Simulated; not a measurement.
**CH5BInN: single points with varied inputs**

How do the results and run time of CH5BInN respond when the settings are drawn wide?

Computed with an electronic-structure code, Gaussian basis. Level: the settings change from run to run.

1 further run of the same task is left out (for a known fault of the program).

### Step 1. The relaxed structure

An earlier PBE0-D4 in a triple-zeta def2 set relaxation fixed the geometry. In takes a core potential in def2 sets; no spin-orbit term is included.

9 atoms, charge 0, spin multiplicity 1.

Atoms are counted from 1 here; the program's logs count them from 0.

Bond lengths: In1–B2 2.215 Å, In1–H5 1.729 Å, In1–H6 1.729 Å, B2–C3 1.586 Å, B2–N4 1.347 Å, C3–N4 1.450 Å, C3–H7 1.089 Å, C3–H8 1.089 Å, N4–H9 1.003 Å. Angles: B2–In1–H5 122.0°, B2–In1–H6 122.0°, H5–In1–H6 116.0°, In1–B2–C3 152.4°, In1–B2–N4 149.1°, C3–B2–N4 58.6°, B2–C3–N4 52.4°, B2–C3–H7 120.9°, B2–C3–H8 120.9°, N4–C3–H7 117.1°, N4–C3–H8 117.1°, H7–C3–H8 114.1°, B2–N4–C3 69.0°, B2–N4–H9 155.3°, C3–N4–H9 135.7°.

### Step 2. CAM-B3LYP/def2-TZVP

Set apart from the defaults: multiplicity 3, restricted open-shell orbitals, atoms shaken by 0.03 Å, finite nuclei, the search for lower states set to off.

in.yaml

```yaml
crystal:
  periodic: [false, false, false]
  atoms:
    - {symbol: In, position_ang: [-0.977284, 1.580236, -0.972445]}
    - {symbol: B, position_ang: [-0.035271, 0.000885, 0.081415]}
    - {symbol: C, position_ang: [1.123415, -1.081954, 0.351626]}
    - {symbol: N, position_ang: [-0.125224, -0.943165, 1.102257]}
    - {symbol: H, position_ang: [-2.062678, 1.355123, -2.424171]}
    - {symbol: H, position_ang: [-0.687546, 3.279505, -0.626821]}
    - {symbol: H, position_ang: [1.253233, -1.957583, -0.226312]}
    - {symbol: H, position_ang: [2.030255, -0.812454, 0.843924]}
    - {symbol: H, position_ang: [-0.503633, -1.403121, 1.919247]}
basis:
  gaussian: {orbitals: def2-TZVP, nuclear_model: gaussian}
magnetization: {spin_polarized: false, initial_magnetization: 2}
hamiltonian: {xc: {name: CAM-B3LYP}}
scf: {lower_state_search: off}
output: {forces: true}
```

Started as:

```console
$ dft run in.yaml --threads 2 --pin off --events-out ev --progress --plain --max-ram 4352MiB
```

Output, cut to the lines that bear on the results:

```text
Functional definition: CAM-B3LYP
  name "CAM-B3LYP"
  cite "Yanai, Tew & Handy, Chem. Phys. Lett. 393, 51 (2004) doi:10.1016/j.cplett.2004.06.011"
  cite "Iikura, Tsuneda, Yanai & Hirao, J. Chem. Phys. 115, 3540 (2001) doi:10.1063/1.1383587"
  cite "Becke, Phys. Rev. A 38, 3098 (1988) doi:10.1103/PhysRevA.38.3098"
  cite "Lee, Yang & Parr, Phys. Rev. B 37, 785 (1988) doi:10.1103/PhysRevB.37.785"
  cite "Vosko, Wilk & Nusair, Can. J. Phys. 58, 1200 (1980) doi:10.1139/p80-159"
[...]
  # Exact exchange under (alpha + beta erf(omega r))/r, Becke's under what is left of 1/r.
[...]
1189 factors; their error is unknown
353 factors; integrals over basis functions are off by at most 1.2e-5 eV
[...]
mean field -8451.37607592 eV, -310.5823422417 hartree, gradient 2.0e-6 eV, S^2 2.000000; 0 other end points of the search recorded, 0 dependent functions left out
[...]
reference -8451.37622579 eV, -310.5823477492 hartree; 23, 21 occupied and 150, 152 virtual orbitals, 1189 factors
Total energy: -8451.37622579 eV, -310.5823477492 hartree
Atom 0 at    -0.977284     1.580236    -0.972445 Å, force    -1.786123     2.303347    -1.973241 eV/Å
Atom 1 at    -0.035271     0.000885     0.081415 Å, force     0.417561    -3.641260     3.239222 eV/Å
Atom 2 at     1.123415    -1.081954     0.351626 Å, force     0.378544     0.331794     0.032098 eV/Å
Atom 3 at    -0.125224    -0.943165     1.102257 Å, force    -0.680275     2.384980    -1.886139 eV/Å
Atom 4 at    -2.062678     1.355123    -2.424171 Å, force     0.705479    -0.475177     0.844467 eV/Å
Atom 5 at    -0.687546     3.279505    -0.626821 Å, force     0.363653    -0.554992     0.324736 eV/Å
Atom 6 at     1.253233    -1.957583    -0.226312 Å, force    -0.120443    -0.821713    -0.815985 eV/Å
Atom 7 at     2.030255    -0.812454     0.843924 Å, force     0.563549     0.422076     0.411160 eV/Å
Atom 8 at    -0.503633    -1.403121     1.919247 Å, force     0.158054     0.050945    -0.176317 eV/Å
Dipole moment:     0.432163    -0.810591     0.611350 e Å
Checks for a lower state left out: stability, starts, cluster_reference, orbital_swaps, neighbouring_geometries, increment
```

It took 8 s on 2 threads of Arm Neoverse V2, shared host; peak memory 0.51 GiB.

Largest force 4.891 eV/Å, dipole 5.30 D.

### Step 3. PBE/def2-TZVPP

This run has a grid of angular degree 47, D4 dispersion.

in.yaml

```yaml
crystal:
  periodic: [false, false, false]
  atoms:
    - {symbol: In, position_ang: [-0.987263, 1.616834, -1.024402]}
    - {symbol: B, position_ang: [-0.053286, -0.049431, 0.096705]}
    - {symbol: C, position_ang: [1.114772, -1.092277, 0.349677]}
    - {symbol: N, position_ang: [-0.108296, -0.933172, 1.111969]}
    - {symbol: H, position_ang: [-2.016527, 1.340252, -2.386480]}
    - {symbol: H, position_ang: [-0.679783, 3.272499, -0.630355]}
    - {symbol: H, position_ang: [1.205515, -1.989646, -0.261014]}
    - {symbol: H, position_ang: [2.042785, -0.787603, 0.831758]}
    - {symbol: H, position_ang: [-0.517897, -1.377456, 1.912142]}
basis:
  gaussian: {orbitals: def2-TZVPP, final_grid: {core_spheres: 20, valence_spheres: 16, degree: 47}}
hamiltonian: {xc: {name: PBE}, dispersion: d4}
```

Same command.

Output:

```text
Functional definition: PBE
  name "PBE"
  cite "Perdew, Burke & Ernzerhof, Phys. Rev. Lett. 77, 3865 (1996) doi:10.1103/PhysRevLett.77.3865"
  parent pbe
  parameter kappa = 0.804
  parameter beta = 0.06672455060314922
  exchange = pbe_x(kappa = kappa, mu = beta*pi^2/3)
  correlation = pbe_c(beta = beta)
1187 factors; their error is unknown
mean field evaluation 1: about -8440.9408 eV, gradient 7.5e1 eV
mean field evaluation 2: about -8341.2718 eV, gradient 1.8e2 eV
mean field evaluation 4: about -8453.3008 eV, gradient 1.5e1 eV
mean field evaluation 8: about -8453.8981 eV, gradient 3.2e-1 eV
mean field evaluation 16: about -8453.8839 eV, gradient 3.4e-4 eV
mean field -8453.88393292 eV, -310.6745042865 hartree, gradient 7.0e-5 eV, S^2 0.000000; 0 other end points of the search recorded, 0 dependent functions left out
reference -8453.88399416 eV, -310.6745065370 hartree; 22, 22 occupied and 191, 191 virtual orbitals, 1187 factors
Total energy: -8454.04101896 eV, -310.6802770918 hartree
```

Run time: 3.6 s. Hardware: 2 threads of Arm Neoverse V2, shared host.

### Step 4. BLYP/STO-3G

This run has charge -1, multiplicity 2, atoms shaken by 0.03 Å, high accuracy.

in.yaml

```yaml
crystal:
  periodic: [false, false, false]
  atoms:
    - {symbol: In, position_ang: [-1.036378, 1.632948, -1.039219]}
    - {symbol: B, position_ang: [-0.046709, -0.022652, 0.142724]}
    - {symbol: C, position_ang: [1.113661, -1.141747, 0.321788]}
    - {symbol: N, position_ang: [-0.151710, -0.896085, 1.095121]}
    - {symbol: H, position_ang: [-1.995887, 1.329140, -2.387257]}
    - {symbol: H, position_ang: [-0.738184, 3.287328, -0.581255]}
    - {symbol: H, position_ang: [1.180811, -1.947180, -0.270500]}
    - {symbol: H, position_ang: [2.034440, -0.782022, 0.819962]}
    - {symbol: H, position_ang: [-0.505891, -1.407632, 1.957814]}
basis:
  gaussian: {orbitals: STO-3G}
total_charge: -1
magnetization: {spin_polarized: true, initial_magnetization: 1}
hamiltonian: {xc: {name: BLYP}}
accuracy: high
output: {forces: true}
```

Launched as before.

Output, cut to the lines that bear on the results:

```text
Functional definition: BLYP
  name "BLYP"
  cite "Becke, Phys. Rev. A 38, 3098 (1988) doi:10.1103/PhysRevA.38.3098"
  cite "Lee, Yang & Parr, Phys. Rev. B 37, 785 (1988) doi:10.1103/PhysRevB.37.785"
[...]
921 factors; integrals over basis functions are off by at most 2.0e-8 eV
[...]
mean field -157925.31477395 eV, -5803.6482723195 hartree, gradient 4.0e-8 eV, S^2 0.752721; 1 other end points of the search recorded, 0 dependent functions left out
[...]
reference -157925.31482474 eV, -5803.6482741861 hartree; 37, 36 occupied and 10, 11 virtual orbitals, 921 factors
Total energy: -157925.31482474 eV, -5803.6482741861 hartree
Atom 0 at    -1.036378     1.632948    -1.039219 Å, force     0.382069    -0.381184     0.543096 eV/Å
Atom 1 at    -0.046709    -0.022652     0.142724 Å, force    -1.929118     6.582906    -6.198863 eV/Å
Atom 2 at     1.113661    -1.141747     0.321788 Å, force    -0.502391     4.680450     3.490195 eV/Å
Atom 3 at    -0.151710    -0.896085     1.095121 Å, force     0.573257    -4.717723     4.250859 eV/Å
Atom 4 at    -1.995887     1.329140    -2.387257 Å, force     1.331609     0.440029     1.746062 eV/Å
Atom 5 at    -0.738184     3.287328    -0.581255 Å, force    -0.400829    -2.146864    -0.656955 eV/Å
Atom 6 at     1.180811    -1.947180    -0.270500 Å, force     0.432428    -4.295477    -2.815576 eV/Å
Atom 7 at     2.034440    -0.782022     0.819962 Å, force     0.225260    -0.556031    -0.051107 eV/Å
Atom 8 at    -0.505891    -1.407632     1.957814 Å, force    -0.112285     0.393892    -0.307711 eV/Å
Dipole moment:     0.019023    -0.367604     0.352408 e Å
```

It took 4 s on 2 threads of Arm Neoverse V2, shared host.

Largest force 9.246 eV/Å, ⟨S²⟩ 0.753.

### Step 5. PBE-QIDH/def2-TZVPD

in.yaml

```yaml
crystal:
  periodic: [false, false, false]
  atoms:
    - {symbol: In, position_ang: [-0.987263, 1.616834, -1.024402]}
    - {symbol: B, position_ang: [-0.053286, -0.049431, 0.096705]}
    - {symbol: C, position_ang: [1.114772, -1.092277, 0.349677]}
    - {symbol: N, position_ang: [-0.108296, -0.933172, 1.111969]}
    - {symbol: H, position_ang: [-2.016527, 1.340252, -2.386480]}
    - {symbol: H, position_ang: [-0.679783, 3.272499, -0.630355]}
    - {symbol: H, position_ang: [1.205515, -1.989646, -0.261014]}
    - {symbol: H, position_ang: [2.042785, -0.787603, 0.831758]}
    - {symbol: H, position_ang: [-0.517897, -1.377456, 1.912142]}
basis:
  gaussian: {orbitals: def2-TZVPD}
hamiltonian: {xc: {name: PBE-QIDH}}
```

The command is unchanged.

Output, cut to the lines that bear on the results:

```text
Functional definition: PBE-QIDH
  name "PBE-QIDH"
  cite "Brémond, Sancho-García, Pérez-Jiménez & Adamo, J. Chem. Phys. 141, 031101 (2014) doi:10.1063/1.4890314"
  cite "Perdew, Burke & Ernzerhof, Phys. Rev. Lett. 77, 3865 (1996) doi:10.1103/PhysRevLett.77.3865"
[...]
1592 factors; integrals over basis functions are off by at most 8.9e-4 eV
[...]
mean field -8440.26746999 eV, -310.1741085034 hartree, gradient 3.4e-6 eV, S^2 0.000000; 0 other end points of the search recorded, 0 dependent functions left out
7 core orbitals not correlated: weight in the atoms' cores, before any rotation towards them, 1.000 or more for the frozen orbitals, at most 0.000 for the correlated occupied ones
reference -8440.26748951 eV, -310.1741092207 hartree; 15, 15 occupied and 190, 190 virtual orbitals, 1592 factors
second order -23.06079231 eV of doubles, -0.00000000 eV of singles
Total energy: -8447.95442028 eV, -310.4565987161 hartree
```

It took 7.5 s on 2 threads of Arm Neoverse V2, shared host; peak memory 0.59 GiB.

### Step 6. PBE0/ANO-RCC-VTZP

This run has D3(BJ) dispersion, the search for lower states set to off.

in.yaml: that of step 5 with these lines changed.

```diff
@@ -13,3 +13,5 @@
 basis:
-  gaussian: {orbitals: def2-TZVPD}
-hamiltonian: {xc: {name: PBE-QIDH}}
+  gaussian: {orbitals: ANO-RCC-VTZP}
+hamiltonian: {xc: {name: PBE0}, dispersion: d3bj}
+scf: {lower_state_search: off}
+output: {forces: true}
```

Same command.

Output, cut to the lines that bear on the results:

```text
Functional definition: PBE0
  name "PBE0"
  cite "Adamo & Barone, J. Chem. Phys. 110, 6158 (1999) doi:10.1063/1.478522"
  cite "Perdew, Burke & Ernzerhof, Phys. Rev. Lett. 77, 3865 (1996) doi:10.1103/PhysRevLett.77.3865"
  parent pbe
[...]
1782 factors; their error is unknown
[...]
mean field -163300.77426634 eV, -6001.1927650476 hartree, gradient 6.6e-6 eV, S^2 0.000000; 0 other end points of the search recorded, 0 dependent functions left out
[...]
reference -163300.77432700 eV, -6001.1927672767 hartree; 36, 36 occupied and 192, 192 virtual orbitals, 1782 factors
Total energy: -163300.90858117 eV, -6001.1977010267 hartree
Relativity: scalar
Atom 0 at    -0.987263     1.616834    -1.024402 Å, force    -0.007189     0.014094    -0.010109 eV/Å
Atom 1 at    -0.053286    -0.049431     0.096705 Å, force     0.015632    -0.028718     0.020463 eV/Å
Atom 2 at     1.114772    -1.092277     0.349677 Å, force     0.044951    -0.015858    -0.016897 eV/Å
Atom 3 at    -0.108296    -0.933172     1.111969 Å, force    -0.038325    -0.004967     0.033753 eV/Å
Atom 4 at    -2.016527     1.340252    -2.386480 Å, force     0.002906    -0.002906     0.003908 eV/Å
Atom 5 at    -0.679783     3.272499    -0.630355 Å, force     0.001612    -0.005367     0.001828 eV/Å
Atom 6 at     1.205515    -1.989646    -0.261014 Å, force    -0.006424     0.032152     0.020837 eV/Å
Atom 7 at     2.042785    -0.787603     0.831758 Å, force    -0.034877    -0.007409    -0.016414 eV/Å
Atom 8 at    -0.517897    -1.377456     1.912142 Å, force     0.021715     0.018977    -0.037368 eV/Å
Dipole moment:    -0.022899    -0.229048     0.269124 e Å
Checks for a lower state left out: stability, starts, cluster_reference, orbital_swaps, neighbouring_geometries, increment
```

Run time: 14 s. Hardware: 2 threads of Arm Neoverse V2, shared host; peak memory 0.94 GiB.

Largest force 0.051 eV/Å, dipole 1.70 D.

### Step 7. BHLYP/def2-SVP

Options: multiplicity 3, D3(BJ) with three-body dispersion.

in.yaml: that of step 6 with these lines changed.

```diff
@@ -13,5 +13,5 @@
 basis:
-  gaussian: {orbitals: ANO-RCC-VTZP}
-hamiltonian: {xc: {name: PBE0}, dispersion: d3bj}
-scf: {lower_state_search: off}
+  gaussian: {orbitals: def2-SVP}
+magnetization: {spin_polarized: true, initial_magnetization: 2}
+hamiltonian: {xc: {name: BHLYP}, dispersion: d3bjatm}
 output: {forces: true}
```

Same command.

Output, cut to the lines that bear on the results:

```text
Functional definition: BHLYP
  name "BHLYP"
  cite "Becke, J. Chem. Phys. 98, 1372 (1993) doi:10.1063/1.464304"
  cite "Becke, Phys. Rev. A 38, 3098 (1988) doi:10.1103/PhysRevA.38.3098"
  cite "Lee, Yang & Parr, Phys. Rev. B 37, 785 (1988) doi:10.1103/PhysRevB.37.785"
[...]
1031 factors; integrals over basis functions are off by at most 1.0e-3 eV
[...]
mean field -8446.11912671 eV, -310.3891529215 hartree, gradient 1.7e-5 eV, S^2 2.010408; 4 other end points of the search recorded, 0 dependent functions left out
[...]
reference -8446.11932168 eV, -310.3891600863 hartree; 23, 21 occupied and 70, 72 virtual orbitals, 1031 factors
Total energy: -8446.34820520 eV, -310.3975714006 hartree
Atom 0 at    -0.987263     1.616834    -1.024402 Å, force    -0.946931     1.712680    -1.161130 eV/Å
Atom 1 at    -0.053286    -0.049431     0.096705 Å, force     0.031373    -1.657559     1.802924 eV/Å
Atom 2 at     1.114772    -1.092277     0.349677 Å, force     1.114506    -0.517267    -0.290295 eV/Å
Atom 3 at    -0.108296    -0.933172     1.111969 Å, force    -0.955299     1.501798    -0.919367 eV/Å
Atom 4 at    -2.016527     1.340252    -2.386480 Å, force     0.130154    -0.644113     0.110384 eV/Å
Atom 5 at    -0.679783     3.272499    -0.630355 Å, force     0.399706    -0.250945     0.469964 eV/Å
Atom 6 at     1.205515    -1.989646    -0.261014 Å, force     0.036129     0.007250    -0.079102 eV/Å
Atom 7 at     2.042785    -0.787603     0.831758 Å, force     0.059916     0.043044    -0.049401 eV/Å
Atom 8 at    -0.517897    -1.377456     1.912142 Å, force     0.130445    -0.194888     0.116022 eV/Å
Dipole moment:     0.405671    -0.892897     0.671980 e Å
```

Run time: 6 s. Hardware: 2 threads of Arm Neoverse V2, shared host.

Largest force 2.449 eV/Å, dipole 5.71 D, ⟨S²⟩ 2.010.

### Step 8. revPBE/ANO-RCC-VTZP

Options: multiplicity 3, atoms shaken by 0.15 Å, the search for lower states set to full.

in.yaml

```yaml
crystal:
  periodic: [false, false, false]
  atoms:
    - {symbol: In, position_ang: [-0.819214, 1.727245, -0.859832]}
    - {symbol: B, position_ang: [0.094378, -0.009430, -0.187525]}
    - {symbol: C, position_ang: [0.967800, -0.673721, 0.373074]}
    - {symbol: N, position_ang: [0.076202, -0.861240, 0.931264]}
    - {symbol: H, position_ang: [-2.032939, 1.450212, -2.350170]}
    - {symbol: H, position_ang: [-0.705709, 3.424561, -0.580864]}
    - {symbol: H, position_ang: [1.358118, -2.244358, -0.272468]}
    - {symbol: H, position_ang: [1.977400, -0.809139, 0.711360]}
    - {symbol: H, position_ang: [-0.534923, -1.376999, 2.075679]}
basis:
  gaussian: {orbitals: ANO-RCC-VTZP}
magnetization: {spin_polarized: true, initial_magnetization: 2}
hamiltonian: {xc: {name: revPBE}}
scf: {lower_state_search: full}
```

Launched as before.

Output, cut to the lines that bear on the results:

```text
Functional definition: revPBE
  name "revPBE"
  cite "Zhang & Yang, Phys. Rev. Lett. 80, 890 (1998) doi:10.1103/PhysRevLett.80.890"
  cite "Perdew, Burke & Ernzerhof, Phys. Rev. Lett. 77, 3865 (1996) doi:10.1103/PhysRevLett.77.3865"
[...]
1621 factors; their error is unknown
[...]
mean field -163297.34207810 eV, -6001.0666344562 hartree, gradient 1.1e-5 eV, S^2 2.010361; 10 other end points of the search recorded, 0 dependent functions left out
reference -163297.34219840 eV, -6001.0666388772 hartree; 37, 35 occupied and 191, 193 virtual orbitals, 1621 factors
Total energy: -163297.34219840 eV, -6001.0666388772 hartree
Relativity: scalar
```

Wall time 69 s (2 threads of Arm Neoverse V2, shared host); peak memory 1.1 GiB.

⟨S²⟩ 2.010.

### Step 9. The runs in one table

```
              level  charge  multiplicity  geometry  functions  energy (eV)   time
CAM-B3LYP/def2-TZVP       0             3    shaken        173    -8451.376    8 s
     PBE/def2-TZVPP       0             1   relaxed        213    -8454.041  3.6 s
        BLYP/STO-3G      -1             2    shaken         47  -157925.315    4 s
PBE-QIDH/def2-TZVPD       0             1   relaxed        212    -8447.954  7.5 s
  PBE0/ANO-RCC-VTZP       0             1   relaxed        228  -163300.909   14 s
     BHLYP/def2-SVP       0             3   relaxed         93    -8446.348    6 s
revPBE/ANO-RCC-VTZP       0             3    shaken        228  -163297.342   69 s
```

### Step 10. What came out

| quantity | value |
| --- | --- |
| runs | 7 |
| quickest | PBE/def2-TZVPP, 3.6 s |
| slowest | revPBE/ANO-RCC-VTZP, 69 s |
| spread of total energies, same state and geometry | 154853.0 eV |

In words: revPBE/ANO-RCC-VTZP took 19 times as long as PBE/def2-TZVPP. The jobs differ in tasks and options as well as level. The totals spread over 154853 eV; they can't be compared across methods or bases. Some of these runs are scalar-relativistic and others not, which shifts the totals of all-electron atoms past neon by eV; core potentials, where a basis has them, take the core out of the total altogether. At the PBE0-D4/def2-TZVP geometry and in the same state, runs without warnings or point charges leave forces up to 0.05 eV/Å (PBE0/ANO-RCC-VTZP).
